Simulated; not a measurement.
# C₂H₇BS: reading failed and doubtful runs

4 inputs were typed for C₂H₇BS. Each is run as it stands; the log then has to tell whether the result can be used.

Computed with an electronic-structure code, Gaussian basis. Level: the settings change from run to run.

**1. The relaxed structure**

An earlier PBE0-D4/def2-TZVP relaxation fixed the geometry.

11 atoms, charge 0, spin multiplicity 1.

Atoms are counted from 1 here; the program's logs count them from 0.

Bond lengths: B1–C2 1.564 Å, B1–S3 2.018 Å, B1–H5 1.198 Å, B1–H6 1.197 Å, C2–S3 1.830 Å, C2–H7 1.086 Å, C2–H8 1.087 Å, S3–C4 1.797 Å, C4–H9 1.090 Å, C4–H10 1.090 Å, C4–H11 1.089 Å. Angles: C2–B1–S3 59.9°, C2–B1–H5 119.6°, C2–B1–H6 118.7°, S3–B1–H5 109.3°, S3–B1–H6 109.0°, H5–B1–H6 120.4°, B1–C2–S3 72.5°, B1–C2–H7 121.0°, B1–C2–H8 122.1°, S3–C2–H7 109.3°, S3–C2–H8 110.1°, H7–C2–H8 112.4°, B1–S3–C2 47.6°, B1–S3–C4 103.7°, C2–S3–C4 101.4°, S3–C4–H9 107.6°, S3–C4–H10 110.0°, S3–C4–H11 109.4° and more.

Geometry (Å):

```
B    -0.06888    1.43767    0.38487
C    -0.70932    0.20057    1.09521
S     0.94890   -0.30050    0.50394
C     0.54004   -1.14005   -1.03195
H    -0.33185    1.66371   -0.76199
H     0.48598    2.26158    1.05324
H    -0.73995    0.13159    2.17878
H    -1.47523   -0.40600    0.61964
H     1.44519   -1.17922   -1.63805
H     0.19568   -2.15255   -0.82204
H    -0.22505   -0.57379   -1.56104
```

**2. Try 1**

Contents of in.yaml:

```yaml
crystal:
  periodic: [false, false, false]
  atoms:
    - {symbol: B, position_ang: [-0.081956, 1.424034, 0.401399]}
    - {symbol: C, position_ang: [-0.666077, 0.093013, 1.112536]}
    - {symbol: S, position_ang: [0.973494, -0.388964, 0.498843]}
    - {symbol: C, position_ang: [0.518182, -1.194203, -1.052244]}
    - {symbol: H, position_ang: [-0.323901, 1.628982, -0.837379]}
    - {symbol: H, position_ang: [0.378125, 2.214073, 0.986288]}
    - {symbol: H, position_ang: [-0.907625, 0.100854, 2.142766]}
    - {symbol: H, position_ang: [-1.378244, -0.426327, 0.754448]}
    - {symbol: H, position_ang: [1.318668, -1.201577, -1.616744]}
    - {symbol: H, position_ang: [0.216787, -2.040862, -0.705873]}
    - {symbol: H, position_ang: [-0.225298, -0.674766, -1.637963]}
basis:
  gaussian: {orbitals: aug-pcseg-2}
hamiltonian: {xc: {name: wPBEh}}
accuracy: high
output: {forces: true}
```

On the command line:

```console
> dft run in.yaml --threads 2 --pin off --events-out ev --progress --plain --max-ram 4352MiB
```

What it wrote:

```text
Functional definition: wPBEh
  name "wPBEh"
  cite "Heyd, Scuseria & Ernzerhof, J. Chem. Phys. 118, 8207 (2003) doi:10.1063/1.1564060"
  cite "Krukau, Vydrov, Izmaylov & Scuseria, J. Chem. Phys. 125, 224106 (2006) doi:10.1063/1.2404663"
  cite "Heyd & Scuseria, J. Chem. Phys. 120, 7274 (2004) doi:10.1063/1.1668634"
  cite "Ernzerhof & Perdew, J. Chem. Phys. 109, 3313 (1998) doi:10.1063/1.476928"
  cite "Perdew, Burke & Ernzerhof, Phys. Rev. Lett. 77, 3865 (1996) doi:10.1103/PhysRevLett.77.3865"
  parent pbe
  parameter a = 0.25
  parameter omega = 0.11/bohr
  exchange = wpbe_x - a*pbe_x_sr(omega) + a*exact_x_sr(omega)
  correlation = pbe_c
Error: with its integrals the run needs 4.35 GiB of memory, and 4.25 GiB are given
refused for memory
```

Run time: 0.2 s. Hardware: 2 threads of Arm Neoverse V2, shared host.

Diagnosis: Nothing was computed: the input was turned down at the start. Its message: «with its integrals the run needs 4.35 GiB of memory, and 4.25 GiB are given» The run needs more memory than it was given. It asks for 4.35 GiB, and 4.25 GiB are there. Its coordinates are also moved off the relaxed structure.

**3. Try 2**

Contents of in.yaml:

```yaml
crystal:
  periodic: [false, false, false]
  atoms:
    - {symbol: B, position_ang: [-0.068883, 1.437673, 0.384865]}
    - {symbol: C, position_ang: [-0.709325, 0.200566, 1.095207]}
    - {symbol: S, position_ang: [0.948898, -0.300501, 0.503941]}
    - {symbol: C, position_ang: [0.540042, -1.140050, -1.031953]}
    - {symbol: H, position_ang: [-0.331854, 1.663708, -0.761991]}
    - {symbol: H, position_ang: [0.485978, 2.261580, 1.053236]}
    - {symbol: H, position_ang: [-0.739948, 0.131589, 2.178785]}
    - {symbol: H, position_ang: [-1.475228, -0.406003, 0.619644]}
    - {symbol: H, position_ang: [1.445186, -1.179224, -1.638053]}
    - {symbol: H, position_ang: [0.195682, -2.152546, -0.822037]}
    - {symbol: H, position_ang: [-0.225049, -0.573794, -1.561043]}
basis:
  gaussian: {orbitals: def2-TZVPP, fitting: {mean_field: def2-universal-jkfit}, final_grid: {core_spheres: 5, valence_spheres: 4, degree: 11}, nuclear_model: gaussian}
magnetization: {spin_polarized: true, initial_magnetization: 4}
hamiltonian: {xc: {name: wB97X}}
accuracy: high
```

The command is unchanged.

What it wrote (excerpt; [...] marks lines left out):

```text
Functional definition: wB97X
  name "wB97X"
  cite "Chai & Head-Gordon, J. Chem. Phys. 128, 084106 (2008) doi:10.1063/1.2834918"
  cite "Becke, J. Chem. Phys. 107, 8554 (1997) doi:10.1063/1.475007"
[...]
  # The coefficients of nought are those of the uniform gas.
[...]
      + exact_x_lr(omega)
[...]
      + integral(e_c_pw_opposite_spin*poly(b97_u_opposite, 1, cos1, cos2, cos3, cos4))
479 factors; integrals over basis functions are off by at most 1.3e0 eV
479 factors; integrals over basis functions are off by at most 6.2e-7 eV
[...]
mean field -13687.63431498 eV, -503.0112832639 hartree, gradient 3.2e-8 eV, S^2 6.013570; 6 other end points of the search recorded, 0 dependent functions left out
reference -13687.63431162 eV, -503.0112831404 hartree; 22, 18 occupied and 211, 215 virtual orbitals, 479 factors
Total energy: -13687.63431162 eV, -503.0112831404 hartree
```

It took 24 s on 2 threads of Arm Neoverse V2, shared host; peak memory 0.61 GiB.

**Diagnosis.** The run converged, but a converged run isn't a right one. The spin is set far too high for this molecule. It asks for 4 unpaired electrons; the ground state has 0. Its energy belongs to an excited spin state, not the ground state. To mend it, set initial_magnetization back to that of the ground state.

**4. Try 3**

Contents of in.yaml:

```yaml
crystal:
  periodic: [false, false, false]
  atoms:
    - {symbol: B, position_ang: [-0.068883, 1.437673, 0.384865]}
    - {symbol: C, position_ang: [-0.709325, 0.200566, 1.095207]}
    - {symbol: S, position_ang: [0.590042, -1.140050, -0.981953]}
    - {symbol: C, position_ang: [0.540042, -1.140050, -1.031953]}
    - {symbol: H, position_ang: [-0.331854, 1.663708, -0.761991]}
    - {symbol: H, position_ang: [0.485978, 2.261580, 1.053236]}
    - {symbol: H, position_ang: [-0.739948, 0.131589, 2.178785]}
    - {symbol: H, position_ang: [-1.475228, -0.406003, 0.619644]}
    - {symbol: H, position_ang: [1.445186, -1.179224, -1.638053]}
    - {symbol: H, position_ang: [0.195682, -2.152546, -0.822037]}
    - {symbol: H, position_ang: [-0.225049, -0.573794, -1.561043]}
basis:
  gaussian: {orbitals: pcseg-2}
hamiltonian: {xc: {name: B2PLYP}}
output: {forces: true}
```

Same command.

What it wrote (excerpt; [...] marks lines left out):

```text
Functional definition: B2PLYP
  name "B2PLYP"
  cite "Grimme, J. Chem. Phys. 124, 034108 (2006) doi:10.1063/1.2148954"
  cite "Becke, Phys. Rev. A 38, 3098 (1988) doi:10.1103/PhysRevA.38.3098"
  cite "Lee, Yang & Parr, Phys. Rev. B 37, 785 (1988) doi:10.1103/PhysRevB.37.785"
[...]
1272 factors; integrals over basis functions are off by at most 1.2e-3 eV
[...]
a density is far from that of the atoms, so the factors are made again for it
1468 factors; integrals over basis functions are off by at most 1.1e-3 eV
[...]
mean field -1124.34760072 eV, -41.3190122162 hartree, gradient 3.0e-6 eV, S^2 0.000000; 3 other end points of the search recorded, 0 dependent functions left out
8 core orbitals not correlated: weight in the atoms' cores, before any rotation towards them, 0.516 or more for the frozen orbitals, at most 0.069 for the correlated occupied ones
[...]
Atom 1 at    -0.709325     0.200566     1.095207 Å, force     1.668121     1.012925    -1.723936 eV/Å
Atom 2 at     0.590042    -1.140050    -0.981953 Å, force 173970.078339   -19.855218 173926.236598 eV/Å
Atom 3 at     0.540042    -1.140050    -1.031953 Å, force -173968.359779    32.297326 -173909.670214 eV/Å
Atom 4 at    -0.331854     1.663708    -0.761991 Å, force     0.287658    -0.263592    -0.305562 eV/Å
Atom 5 at     0.485978     2.261580     1.053236 Å, force     0.785941    -0.813615    -0.205890 eV/Å
Atom 6 at    -0.739948     0.131589     2.178785 Å, force     0.525471    -0.416672    -0.207051 eV/Å
Atom 7 at    -1.475228    -0.406003     0.619644 Å, force     0.259912    -0.565186    -0.541961 eV/Å
Atom 8 at     1.445186    -1.179224    -1.638053 Å, force    17.619954     0.500171    -8.326245 eV/Å
Atom 9 at     0.195682    -2.152546    -0.822037 Å, force    -7.300845   -18.137094     5.163924 eV/Å
Atom 10 at    -0.225049    -0.573794    -1.561043 Å, force   -14.023101     7.834877   -11.384454 eV/Å
Dipole moment:     0.559854    -1.017495    -0.507414 e Å
```

Run time: 51 s. Hardware: 2 threads of Arm Neoverse V2, shared host; peak memory 0.71 GiB.

**Diagnosis.** It ended without an error, which proves nothing about the input. One atom was put on top of another. The shortest distance is 0.07 Å (S3–C4), against 1.09 Å in the relaxed molecule. Its energy is no property of the relaxed molecule. Fix: restore the atom's position.

**5. Try 4**

Contents of in.yaml:

```yaml
crystal:
  periodic: [false, false, false]
  atoms:
    - {symbol: B, position_ang: [-0.130171, 2.716810, 0.727289]}
    - {symbol: C, position_ang: [-1.340430, 0.379016, 2.069643]}
    - {symbol: S, position_ang: [1.793158, -0.567864, 0.952310]}
    - {symbol: C, position_ang: [1.020532, -2.154383, -1.950110]}
    - {symbol: H, position_ang: [-0.627114, 3.143953, -1.439954]}
    - {symbol: H, position_ang: [0.918367, 4.273768, 1.990328]}
    - {symbol: H, position_ang: [-1.398300, 0.248668, 4.117309]}
    - {symbol: H, position_ang: [-2.787777, -0.767235, 1.170957]}
    - {symbol: H, position_ang: [2.731007, -2.228410, -3.095473]}
    - {symbol: H, position_ang: [0.369786, -4.067725, -1.553425]}
    - {symbol: H, position_ang: [-0.425281, -1.084313, -2.949946]}
basis:
  gaussian: {orbitals: STO-3G}
magnetization: {spin_polarized: true, initial_magnetization: 2}
hamiltonian: {xc: {name: wB97M-V}}
```

Same command.

What it wrote (excerpt; [...] marks lines left out):

```text
Functional definition: wB97M-V
  name "wB97M-V"
  cite "Mardirossian & Head-Gordon, J. Chem. Phys. 144, 214110 (2016) doi:10.1063/1.4952647"
  cite "Becke, J. Chem. Phys. 107, 8554 (1997) doi:10.1063/1.475007"
  cite "Vydrov & Van Voorhis, J. Chem. Phys. 133, 244103 (2010) doi:10.1063/1.3521275"
  # Of w^i u^j: cxij and so on, Table III.
[...]
  gx(w, u) = 1 - cx + cx01*u + cx10*w
  gss(w, u) = css00 + css04*u^4 + css10*w + css20*w^2 + css43*w^4*u^3
  gos(w, u) = cos00 + cos10*w + (cos20 + cos21*u)*w^2 + (cos60 + cos61*u)*w^6
[...]
      + integral(e_c_pw_mod_opposite_spin*gos(b97_w_opposite, b97_u_opposite)) + vv10(b, c)
364 factors; integrals over basis functions are off by at most 6.6e-5 eV
170 factors; integrals over basis functions are off by at most 2.1e-6 eV
[...]
mean field -13498.92177380 eV, -496.0762252892 hartree, gradient 1.4e-6 eV, S^2 5.424818; 8 other end points of the search recorded, 0 dependent functions left out
reference -13498.92182216 eV, -496.0762270664 hartree; 21, 19 occupied and 10, 12 virtual orbitals, 364 factors
Total energy: -13498.92182216 eV, -496.0762270664 hartree
```

It took 41 s on 2 threads of Arm Neoverse V2, shared host; peak memory 0.27 GiB.

**Diagnosis.** It ended without an error, which proves nothing about the input. The coordinates are in bohr but typed as ångström. The shortest distance is 2.05 Å (C2–H7), against 1.09 Å in the relaxed molecule. It also asks for charge 0 and multiplicity 3, another species or state than the molecule above. Its energy is no property of the relaxed molecule. Fix: multiply the coordinates by 0.529177, or take them from the file in ångström, and set charge and spin to those of the species named.

**6. How the tries ended**

| try | level | ended | cause | time |
| --- | --- | --- | --- | --- |
| 1 | wPBEh/aug-pcseg-2 | refused | the run needs more memory than it was given | 0.2 s |
| 2 | wB97X/def2-TZVPP | converged | the spin is set far too high for this molecule | 24 s |
| 3 | B2PLYP/pcseg-2 | converged | one atom was put on top of another | 51 s |
| 4 | wB97M-V/STO-3G | converged | the coordinates are in bohr but typed as ångström | 41 s |

1 refused, 3 converged. A refusal costs next to no computing time. The dangerous case is the input that converges on a wrong geometry, charge, spin, basis or grid: often only a look at the input shows it.
